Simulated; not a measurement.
# Mg3Zn (P-6m2) in the unnamed code: convergence with ecutfock ratio

Aim: find how far ecutfock ratio must go before the results for Mg3Zn settle, at HSE06. This setting moves, with any that are tied to it; all else stays.

All numbers are computed with the unnamed code; they aren't measurements. Logs are shortened: lines on timing, memory, paths and dates and some standing lists are left out, and cuts for length are marked.

## 1. Starting point

It takes space group P-6m2 (No. 187, hexagonal). Conventional cell: a = 3.101 Å, b = 3.101 Å, c = 9.694 Å, α = 90.00°, β = 90.00°, γ = 120.00°. Zn (site symmetry -6m2) is surrounded by 6 Mg at 2.87 Å and 6 Zn at 3.10 Å. Around Mg (site symmetry 3m) lie 3 Zn at 2.87 Å and 9 Mg at 3.10 to 3.16 Å. Mg (site symmetry -6m2) has 12 Mg at 3.10 to 3.16 Å as nearest neighbours.

The cell comes from a database or a generator and needn't be the stable form of this composition.

## 2. With ecutfock ratio 1

input.yaml

```yaml
crystal:
  lattice:
    - [3.1013462303, 0.0, 0.0]
    - [-1.5506731152, 2.6858446214, 0.0]
    - [0.0, 0.0, 9.69360411]
  atoms:
    - { symbol: Zn, position: [0.0, 0.0, 0.5] }
    - { symbol: Mg, position: [0.6666666667, 0.3333333333, 0.2690866] }
    - { symbol: Mg, position: [0.6666666667, 0.3333333333, 0.7309134] }
    - { symbol: Mg, position: [0.0, 0.0, 0.0] }
hamiltonian:
  xc: hse06
  pseudopotentials: { kind: paw, level: accurate }
kpoints:
  mp_grid: { grid: [5, 5, 2] }
scf:
  occupations: { method: fermi_dirac, width: 0.05 }
  exx: { ecutfock_ratio: 1 }
output:
  forces: true
  stress: true
  eigenvalues: true
```

Potentials or basis: unnamed-code PAW earlier set.

Launch:

```bash
$ dft run input.yaml --threads 2 --pin off --max-ram 5632MiB --backend cpu --events-out ev --progress --plain --runs-dir out
```

It took 36 s on 2 threads of Intel Xeon 6975P-C (Granite Rapids), shared host; peak memory 2.6 GiB.

What came out:

* Free energy: -13255.3613 eV
* Pressure: 0.9 GPa
* Largest force: 0.031 eV/Å
* Band gap on the k mesh: none (metal or under the smearing width)

## 3. With ecutfock ratio 2

input.yaml, as its differences from that of step 2:

```diff
@@ -17,3 +17,3 @@
   occupations: { method: fermi_dirac, width: 0.05 }
-  exx: { ecutfock_ratio: 1 }
+  exx: { ecutfock_ratio: 2 }
 output:
```

Potentials or basis: unnamed-code PAW earlier set.

Launch:

```bash
$ dft run input.yaml --threads 2 --pin off --max-ram 5632MiB --backend cpu --events-out ev --progress --plain --runs-dir out
```

It took 48 s on 2 threads of Intel Xeon 6975P-C (Granite Rapids), shared host; peak memory 2.8 GiB.

Results:

```yaml
Free_energy: -13255.4089 eV
Pressure: 0.9 GPa
Largest_force: 0.031 eV/Å
Band_gap_on_the_k_mesh: none (metal or under the smearing width)
```

## 4. With ecutfock ratio 3

input.yaml, as its differences from that of step 3:

```diff
@@ -17,3 +17,3 @@
   occupations: { method: fermi_dirac, width: 0.05 }
-  exx: { ecutfock_ratio: 2 }
+  exx: { ecutfock_ratio: 3 }
 output:
```

Launch:

```bash
$ dft run input.yaml --threads 2 --pin off --max-ram 5632MiB --backend cpu --events-out ev --progress --plain --runs-dir out
```

Wall time 50 s (2 threads of Intel Xeon 6975P-C (Granite Rapids), shared host); peak memory 3.1 GiB.

Results (log left out):

```
Free energy            : -13255.4089 eV
Pressure               : 0.9 GPa
Largest force          : 0.031 eV/Å
Band gap on the k mesh : none (metal or under the smearing width)
```

## 5. With ecutfock ratio 4

input.yaml, as its differences from that of step 4:

```diff
@@ -17,3 +17,3 @@
   occupations: { method: fermi_dirac, width: 0.05 }
-  exx: { ecutfock_ratio: 3 }
+  exx: { ecutfock_ratio: 4 }
 output:
```

Potentials or basis: unnamed-code PAW earlier set.

Launch:

```bash
$ dft run input.yaml --threads 2 --pin off --max-ram 5632MiB --backend cpu --events-out ev --progress --plain --runs-dir out
```

The program printed:

```text
Warning: output.stress: scf.convergence.dr2_threshold = 1e-7 eV (the SCF's general default) is looser than the 4e-10 eV advised for a printed stress (1e-10 eV for each atom of the cell: 4). What an SCF threshold leaves in a stress goes as its square root, and in the free energy as the threshold itself, and one threshold admits the most on a small cell: of the crystals measured, under no hybrid functional and no lock of the moments, on runs that ended without the residual-converged pass, on stresses that held no estimate of that error, the worst erred by over 100 MPa in a component at 1e-7 eV an atom and by under 5 at 1e-10. Set scf.convergence.dr2_threshold to 4e-10 eV or tighter. The threshold is an SCF's pass mark: one that does not reach it within its budget of iterations ends unconverged, or closes short of it on a stop that the run arms, and scf.convergence.dr2_threshold's page says what that costs each kind of run
Warning: output.stress: scf.exx.energy_threshold = 1e-6 eV is looser than the 4e-8 eV advised for a stress under a hybrid functional (1e-8 eV for each atom of the cell: 4). Every SCF of the exchange loop can meet its threshold on dr2 while the loop round them stops early: no threshold on dr2 bounds what that leaves in the stress. Set scf.exx.energy_threshold to 4e-8 eV or tighter. The threshold is the loop's pass mark: a loop that does not reach it within its budget of cycles ends unconverged, and scf.exx.energy_threshold's page has the law
Warning: RAYON_NUM_THREADS=2 ignored (pool sized by the plan → 2); use --threads N
Engine: dft, x86_64-unknown-linux-gnu
Pseudopotentials: kind: paw, level: accurate
Pseudopotential: Zn, paw, valence charge 20, recommended cutoff 800 eV (high), Zn.paw
Pseudopotential: Mg, paw, valence charge 10, recommended cutoff 760 eV (high), Mg.paw
Functional definition: HSE06
  parameter a = 0.25
  parameter omega = 0.11/bohr
  exchange = pbe_x - a*pbe_x_sr(omega) + a*exact_x_sr(omega)
  correlation = pbe_c
Crystal: 4 atoms, lattice volume = 80.745 Å³
Basis set: ecut = 800 eV, 4167 PW (Γ), exchange–correlation on 60×60×180 points (8 copies of the dense FFT grid, shifted against one another)
Bands: 30, of which v1, the nominal top of the filled ones, is band 25 counted from 1 (24 counted from 0)
Symmetry: 12 space group operations
Space group: P-6m2 (ITA 187), of the structure as read, at distance tolerance 4.3e-5 Å
k-points: 10 of 50 (time reversal used)
Non-local potential: Zn, projectors of the file, l = 0: 3, l = 1: 3, l = 2: 3, l = 3: 1
Non-local potential: Mg, projectors of the file, l = 0: 2, l = 1: 3, l = 2: 1, l = 3: 1
PAW form: soft (Blöchl's): semilocal exchange-correlation on the pseudo side does not see the compensation charge
PAW frozen core: Zn, regenerated for the run's functional, and the local potential with it (the file was generated under x = pbe(κ = 0.804, μ = 0.2195149727645171), c = pbe(β = 0.06672455060314922))
PAW frozen core: Mg, regenerated for the run's functional, and the local potential with it (the file was generated under x = pbe(κ = 0.804, μ = 0.2195149727645171), c = pbe(β = 0.06672455060314922))
PAW one-centre angular grid: Zn, 590 points (default); XC on 96 Gauss nodes
PAW one-centre angular grid: Mg, 194 points (default); XC on 64 Gauss nodes
Initial density: superposition of atomic densities (chi_scale 0.1, normalization cell, long waves kept (reshape's long-wave potential 0.78 eV rms))
Initial wavefunctions: pseudopotential atomic-orbital guess
Functional: x = pbe(κ = 0.804, μ = 0.2195149727645171), c = pbe(β = 0.06672455060314922), warm-up for x = pbe(κ = 0.804, μ = 0.2195149727645171) + 0.25 (exact − pbe) at short range (hse, ω = 0.20786987370883472 Å⁻¹), c = pbe(β = 0.06672455060314922); HSE06 as pw.x's `hse` composes it (authors' and Libxc's form: `xc: wpbeh`)
SCF iter   1: F=—  HF=-13257.494336 eV  |F-HF|=—  |Δ(HF+E_count)|=         —  Δρ=9.79e-2  dr2=2.70e1  ethr=1.00e-1  ⟨swp⟩=8.9  Hψ=1000  notcnv=0
preconditioner: auto → Kerker (q_TF=auto, 2.519 Å⁻¹)  [metal: Δε(μ)=0.065 eV  Ē_g=6.185 eV  σ=0.050 eV  W_gap=0.30  n_scr=24 (ndim 8)  ℏωp=17.5 eV  f_vac=0.000  D(μ)=2.51/eV (n_scr^D=12)]
SCF iter   2: F=—  HF=-13255.884877 eV  |F-HF|=—  |Δ(HF+E_count)|=    1.61e0  Δρ=4.36e-2  dr2=1.13e1  ethr=5.41e-2  ⟨swp⟩=2.6  Hψ=608  notcnv=0  defer=1
[... 46 lines left out ...]
hybrid outer 2: dexx = +7.831e-7 eV, tail = 1.00e-8 eV, Δε = 4.72e-3 eV (about 1.01e-4 eV left of the loop's levels), ΔF = 3.00e-3 eV/Å (tail 4.04e-4)
hybrid SCF converged: 2 outer / 14 inner (+13 warm-up), last move |dexx| = 7.83e-7 eV, tail = 1.00e-8 eV
Stability not checked: this state was not tested for a lower state beside it, because the functional holds exact exchange (a hybrid, or Hartree-Fock), whose exchange loop this test does not read (fock_operator; see scf.lower_state_search)
Free energy (F): -13255.408941 eV
Frozen-core exchange: fock
Harris-Foulkes:  -13255.408941 eV  (|F-HF|=2.10e-9)
Internal energy: -13255.390912 eV  (E = F + TS)
E sigma→0 (E₀):  -13255.399926 eV
Entropy (-TS):   -0.018029 eV (-4.507 meV/atom)
Fermi energy:    7.248665 eV
--- Per-component energies (eV) ---
  E_band       = -1853.986892
  E_kinetic    = 1112.311329
  E_local      = -12868.500165  (includes V_loc(G=0)·N_el)
  E_nonlocal   = 625.222346
  E_hartree    = 5164.005605
  E_xc         = -246.642948
  E_vxc        = -316.382885  (∫ρ·V_xc dr)
  E_exx        = -274.517490  (= α·E_x^exact, valence–valence)
  E_paw        = -2317.811806  (= ΣΔE_a)
  E_vpaw       = -185.610372  (= ΣTr[D̂ρ^β])
  E_aug_tail   = 0.000055  (compensation charges beyond the density's cutoff)
  E_ewald      = -4449.127421
  E_core_change = -0.330407  (= ΣΔE_core)
  E_smearing   = -0.018029  (= −TS)
  E_closure    = -0.000011  (closes the sum)
  Σ components = -13255.408941   (vs F -13255.408941, Δ=-3.64e-12)
--- Forces (eV/Å), atoms counted from 1 ---
  atom   1  Zn    -0.00000000    -0.00000000     0.00000000
  atom   2  Mg     0.00000000     0.00000000     0.03091652
  atom   3  Mg     0.00000000     0.00000000    -0.03091652
  atom   4  Mg    -0.00000000    -0.00000000     0.00000000
  max |Σ_I F_I| component: 6.48e-17 eV/Å
--- Stress (GPa, compression-positive) ---
        2.452706       0.000000       0.000000
        0.000000       2.452706       0.000000
        0.000000       0.000000      -2.353697
  P = ⅓ Tr σ = 0.8506 GPa (8.506 kbar)
--- Band table (eV; the first three rows and the last of 10) ---
  k-point 0: bands = ["-125.5708", "-78.1369", "-78.1174", "-78.1174", "-74.0533", "-74.0531", "-74.0462", "-38.9470", "-38.9355", "-38.9272", "-38.9272", "-38.9270", "-38.9270", "-38.9215", "-38.9158", "-38.9158", "-2.2098", "-2.0220", "-2.0220", "-1.8482", "-1.8482", "-1.7329", "0.3743", "0.6629", "5.4566", "6.5575", "14.0008", "14.6896", "19.2089", "19.2089"]
  k-point 1: bands = ["-125.5708", "-78.1369", "-78.1174", "-78.1174", "-74.0533", "-74.0531", "-74.0462", "-38.9471", "-38.9352", "-38.9272", "-38.9272", "-38.9270", "-38.9270", "-38.9216", "-38.9158", "-38.9158", "-2.2097", "-2.0220", "-2.0220", "-1.8482", "-1.8482", "-1.5958", "-0.5232", "2.7814", "2.8016", "9.6261", "10.2564", "18.4300", "19.2786", "19.2786"]
  k-point 2: bands = ["-125.5707", "-78.1368", "-78.1188", "-78.1178", "-74.0522", "-74.0520", "-74.0452", "-38.9444", "-38.9388", "-38.9377", "-38.9356", "-38.9300", "-38.9297", "-38.9252", "-38.9215", "-38.9183", "-2.1432", "-2.0451", "-1.9820", "-1.9113", "-1.8676", "-0.7687", "1.3061", "1.6680", "6.4177", "7.4055", "13.2771", "14.3920", "14.5803", "15.3869"]
  k-point 9: bands = ["-125.5704", "-78.1365", "-78.1210", "-78.1193", "-74.0498", "-74.0498", "-74.0431", "-38.9574", "-38.9565", "-38.9469", "-38.9426", "-38.9423", "-38.9321", "-38.9313", "-38.9259", "-38.9251", "-2.1234", "-2.1222", "-1.9754", "-1.9206", "-1.8177", "4.9096", "5.5697", "5.8936", "6.0359", "8.8149", "8.9738", "9.1957", "9.7646", "10.2407"]
```

It took 45 s on 2 threads of Intel Xeon 6975P-C (Granite Rapids), shared host; peak memory 3.1 GiB.

What came out:

| Item | Value |
| --- | --- |
| Free energy | -13255.4089 eV |
| Pressure | 0.9 GPa |
| Largest force | 0.031 eV/Å |
| Band gap on the k mesh | none (metal or under the smearing width) |

## 6. The series at a glance

```csv
ecutfock ratio,"energy less the tightest run, at zero smearing (meV/atom)",SCF cycles,CPU time (s),peak memory (GiB)
1,11.92,27,68,2.6
2,0.00,27,92,2.8
3,0.00,27,96,3.1
4,0.00,27,87,3.1
```

Against the tightest run, the energy stays within 1 meV/atom from 2 on. The tightest run that finished is the yardstick and may itself not be fully converged.

Caveats: all runs use coarse meshes; the PAW data sets come from PBE, with cores solved anew for the run's functional, which leaves a small shift of forces and pressure; the thresholds are loose for stress.
